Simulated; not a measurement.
**Ta: response to strain**

Aim: deform Ta (equal xx and yy strain of -3 %) and compute stress, forces and field gradients with LAPW, PAW and all-electron datasets made for the crystal.

Method: DFT PBE, scalar-relativistic.

## (1) The structure to begin with

The structure is cubic, space group Im-3m (No. 229). The conventional cell has a = 3.303 Å, b = 3.303 Å, c = 3.303 Å, α = 90.00°, β = 90.00°, γ = 90.00°. Ta (site symmetry m-3m) has 8 Ta at 2.86 Å as nearest neighbours.

As a file:

```cif
data_structure
_symmetry_space_group_name_H-M 'P 1'
_symmetry_Int_Tables_number 1
_cell_length_a 2.8601
_cell_length_b 2.8601
_cell_length_c 2.8601
_cell_angle_alpha 109.471
_cell_angle_beta 109.471
_cell_angle_gamma 109.471
_cell_volume 18.01
loop_
_atom_site_label
_atom_site_type_symbol
_atom_site_fract_x
_atom_site_fract_y
_atom_site_fract_z
_atom_site_occupancy
Ta1 Ta 0.00000 0.00000 0.00000 1
```

## (2) The deformed structure

Space group Im-3m before, I4/mmm after.

## (3) Full-potential LAPW

input.yaml

```yaml
crystal:
  lattice:
    - [-1.6017416, 1.6017416, 1.65128]
    - [1.6017416, -1.6017416, 1.65128]
    - [1.6017416, 1.6017416, -1.65128]
  atoms:
    - { symbol: Ta, position: [0.0, 0.0, 0.0] }
kpoints:
  mp_grid: { grid: [17, 17, 17] }
  band_path:
    path:
      - [0.0, 0.0, 0.0]
      - [0.0, 0.0, 0.5]
      - [0.25, 0.25, 0.25]
      - [0.0, 0.5, 0.0]
      - [0.0, 0.0, 0.0]
      - [0.5, 0.5, -0.5]
      - [0.485225, 0.514775, -0.485225]
      - [-0.485225, 0.485225, 0.485225]
      - [0.0, 0.0, 0.0]
    npoints: 5
scf:
  occupations: { method: fermi_dirac, width: 0.08 }
hamiltonian:
  xc: pbe
  pseudopotentials: { kind: all_electron, lapw: { basis_error: 0.0005 } }
output:
  forces: true
  stress: true
  eigenvalues: true
```

On the command line:

```bash
$ dft run input.yaml --threads 1 --pin off --max-ram 3072MiB --backend cpu --events-out ev --progress --plain --runs-dir out
```

The log of the run, shortened:

```text
LAPW: plane waves up to 8.849 Å⁻¹, error target 5.0e-4 eV per atom; small_component_spin mean_spin; Ta in spheres of 1.402 Å, 43 of its electrons in bands, Dirac shells []
[...]
Pseudopotentials: kind: all_electron
Pseudopotential: Ta, LAPW, valence charge 43, Koelling and Harmon's equation, gaussian nucleus
Functional definition: PBE
[...]
Crystal: 1 atoms, lattice volume = 16.946 Å³
Basis set: ecut = 298.3662576233026 eV, 201 PW (Γ), exchange–correlation at level 2
Bands: 26, of which v1, the nominal top of the filled ones, is band 22 counted from 1 (21 counted from 0)
Symmetry: 16 space group operations
Space group: I4/mmm (ITA 139), of the structure as read, at distance tolerance 2.6e-5 Å
k-points: 405 of 4913
[...]
SCF iter   1: F=—  HF=-424569.176700 eV  |F-HF|=—  |Δ(HF+E_count)|=         —  Δρ=2.59e-2  dr2=7.09e-2  ethr=1.64e-4  ⟨swp⟩=2.9  Hψ=65658  notcnv=0
[...]
the basis was enlarged: its passes take 602.2 KiB over the memory plan, 1 of 1 planned eigensolver slots
[...]
SCF iter   8: F=-424569.048297 eV  HF=-424569.048297 eV  |F-HF|=2.74e-9  |Δ(HF+E_count)|=   7.01e-8  Δρ=7.64e-6  dr2=6.26e-9  ethr=7.44e-10  ⟨swp⟩=2.3  Hψ=31647  notcnv=0
[...]
NSCF: frozen V_eff on 41 k-points
SCF converged after 8 iterations
Free energy (F): -424569.048297 eV
[...]
E sigma→0 (E₀):  -424569.035235 eV
Entropy (-TS):   -0.026125 eV (-26.125 meV/atom)
Fermi energy:    26.517318 eV
[...]
--- Forces (eV/Å), atoms counted from 1 ---
  atom   1  Ta     0.00000000     0.00000000     0.00000000
[...]
--- Stress (GPa, compression-positive) ---
       18.564427       0.000000       0.000000
        0.000000      18.564427       0.000000
        0.000000       0.000000      14.509078
  P = ⅓ Tr σ = 17.2126 GPa (172.126 kbar)
--- Band table (eV; the first three rows and the last of 405) ---
  k-point 0: bands = ["-367.6854", "-367.6840", "-367.6840", "-189.2476", "-189.2436", "-189.2288", "-189.2274", "-189.2274", "-40.4446", "-6.2987", "-6.2937", "-6.2937", "7.8356", "7.8365", "7.8365", "7.8961", "7.9052", "7.9052", "7.9591", "18.3936", "27.1160", "27.1160", "27.5224", [...]
[...]
```

Run time: 47 s. Hardware: 1 thread of Arm Neoverse V2, shared host; peak memory 0.69 GiB.

Read from it: pressure 17.21 GPa; no gap.

## (4) PAW on the default files

input.yaml

```yaml
crystal:
  lattice:
    - [-1.6017416, 1.6017416, 1.65128]
    - [1.6017416, -1.6017416, 1.65128]
    - [1.6017416, 1.6017416, -1.65128]
  atoms:
    - { symbol: Ta, position: [0.0, 0.0, 0.0] }
kpoints:
  mp_grid: { grid: [17, 17, 17] }
scf:
  occupations: { method: fermi_dirac, width: 0.08 }
hamiltonian:
  xc: pbe
  pseudopotentials: { kind: paw }
output:
  forces: true
  stress: true
  eigenvalues: true
  efg: { contact_densities: true }
```

On the command line:

```bash
$ dft run input.yaml --threads 1 --pin off --max-ram 3072MiB --backend cpu --events-out ev --progress --plain --runs-dir out
```

The log of the run, shortened:

```text
Ta: output.efg is read without spin–orbit coupling, which moves field gradients at and beside such atoms by some per cent and up to a factor of two; PAW files take it under magnetization.noncollinear and magnetization.spin_orbit
[...]
Pseudopotentials: kind: paw
Pseudopotential: Ta, paw, valence charge 13, recommended cutoff 420 eV (normal)
[... 1 set-up line as earlier in the session ...]
[...]
Crystal: 1 atoms, lattice volume = 16.946 Å³
Basis set: ecut = 420 eV, 337 PW (Γ), exchange–correlation on 40×40×40 points (8 copies of the dense FFT grid, shifted against one another)
Bands: 11, of which v1, the nominal top of the filled ones, is band 7 counted from 1 (6 counted from 0)
[... 2 set-up lines as earlier in the session ...]
k-points: 405 of 4913
[...]
SCF converged after 6 iterations
Free energy (F): -9932.192681 eV
[...]
E sigma→0 (E₀):  -9932.179666 eV
Entropy (-TS):   -0.026031 eV (-26.031 meV/atom)
Fermi energy:    19.966512 eV
[...]
--- Forces (eV/Å), atoms counted from 1 ---
  atom   1  Ta     0.00000000     0.00000000     0.00000000
[...]
--- Stress (GPa, compression-positive) ---
       18.768786      -0.000000       0.000000
       -0.000000      18.768786       0.000000
       -0.000000      -0.000000      14.711887
  P = ⅓ Tr σ = 17.4165 GPa (174.165 kbar)
--- PAW observables at the nuclei: V_zz in 10²¹ V/m², potentials from the cell's mean, atoms counted from 1 ---
  atom   1  Ta V_zz =    +2.527303   η = 0.0000   by run symmetry: allowed
            electrostatic potential = -14503.705949 V   contact ρ = 8154573.302571 e/Å³
--- Band table (eV; the first three rows and the last of 405) ---
  k-point 0: bands = ["-46.9539", "-12.8170", "-12.8117", "-12.8117", "11.8435", "20.5714", "20.5714", "20.9786", "23.8972", "24.4653", "34.4752"]
[...]
```

It took 4.1 s on 1 thread of Arm Neoverse V2, shared host; peak memory 0.39 GiB.

This run gives: pressure 17.42 GPa; no gap; Vzz Ta 2.53 (η = 0.00) (10²¹ V/m²).

## (5) All-electron PAW on datasets made for the crystal

input.yaml, as its differences from that of step 4:

```diff
@@ -13,3 +13,3 @@
   xc: pbe
-  pseudopotentials: { kind: paw }
+  pseudopotentials: { kind: all_electron, datasets: crystal }
 output:
```

On the command line:

```bash
$ dft run input.yaml --threads 1 --pin off --max-ram 3072MiB --backend cpu --events-out ev --progress --plain --runs-dir out
```

The log of the run, shortened:

```text
[...]
Ta: output.efg is read without spin–orbit coupling, which moves field gradients at and beside such atoms by some per cent and up to a factor of two; PAW files take it under magnetization.noncollinear and magnetization.spin_orbit
[...]
[... 1 set-up line as earlier in the session ...]
Pseudopotential: Ta, paw, valence charge 27, recommended cutoff 240 eV (normal), Koelling and Harmon's equation, gaussian nucleus
[... 1 set-up line as earlier in the session ...]
[...]
Crystal: 1 atoms, lattice volume = 16.946 Å³
Basis set: ecut = 240 eV, 141 PW (Γ), exchange–correlation on 30×30×30 points (8 copies of the dense FFT grid, shifted against one another)
Bands: 11, of which v1, the nominal top of the filled ones, is band 7 counted from 1 (6 counted from 0)
[... 2 set-up lines as earlier in the session ...]
k-points: 405 of 4913
[...]
Fermi energy:    26.517347 eV
[...]
  The terms above E_closure are by the made datasets' own strengths, without shells solved beside the bands.
--- Forces (eV/Å), atoms counted from 1 ---
  atom   1  Ta    -0.00000000     0.00000000    -0.00000000
[...]
--- Stress (GPa, compression-positive) ---
       18.566101      -0.000000       0.000000
       -0.000000      18.566101      -0.000000
        0.000000       0.000000      14.512912
  P = ⅓ Tr σ = 17.2150 GPa (172.150 kbar)
  It holds what live shells' own plane waves past their cutoff add
--- PAW observables at the nuclei: V_zz in 10²¹ V/m², potentials from the cell's mean, atoms counted from 1 ---
  atom   1  Ta V_zz =    +2.407092   η = 0.0000   by run symmetry: allowed
            electrostatic potential = -14503.492168 V   contact ρ = 8150714.712059 e/Å³
--- Band table (eV; the first three rows and the last of 405) ---
  k-point 0: bands = ["-40.4445", "-6.2986", "-6.2936", "-6.2936", "18.3936", "27.1161", "27.1161", "27.5225", "30.4394"]
[...]
```

It took 25 s on 1 thread of Arm Neoverse V2, shared host; peak memory 0.79 GiB.

In short: pressure 17.22 GPa; no gap; Vzz Ta 2.41 (η = 0.00) (10²¹ V/m²).

## (6) Stress and forces compared

Stress (GPa, compression positive):

```csv
method,xx,yy,zz,yz,xz,xy
LAPW,18.56,18.56,14.51,0.00,0.00,0.00
PAW,18.77,18.77,14.71,0.00,0.00,0.00
crystal datasets,18.57,18.57,14.51,0.00,0.00,0.00
```

| method | pressure (GPa) | Vzz Ta (10²¹ V/m²) | SCF cycles, all passes |
| --- | --- | --- | --- |
| LAPW | 17.21 | – | 8 |
| PAW | 17.42 | 2.53 | 6 |
| crystal datasets | 17.22 | 2.41 | 7 |

## (7) Outcome

```
                                 quantity                                              value
                                 pressure  LAPW 17.21, PAW 17.42, crystal datasets 17.22 GPa
largest shear or deviatoric stress (LAPW)                                           2.70 GPa
```

In words: The largest part of the stress beyond the pressure is 2.70 GPa in size, in the zz component. No run of the undeformed cell stands beside it, so the pressure holds what the given cell had before the change. PAW: stress within 0.20 GPa of LAPW. Crystal datasets: stress within 0.01 GPa of LAPW. Spin-orbit coupling is left out, though the cell holds Ta; in elements this heavy it can shift bands and gaps by tenths of an eV.
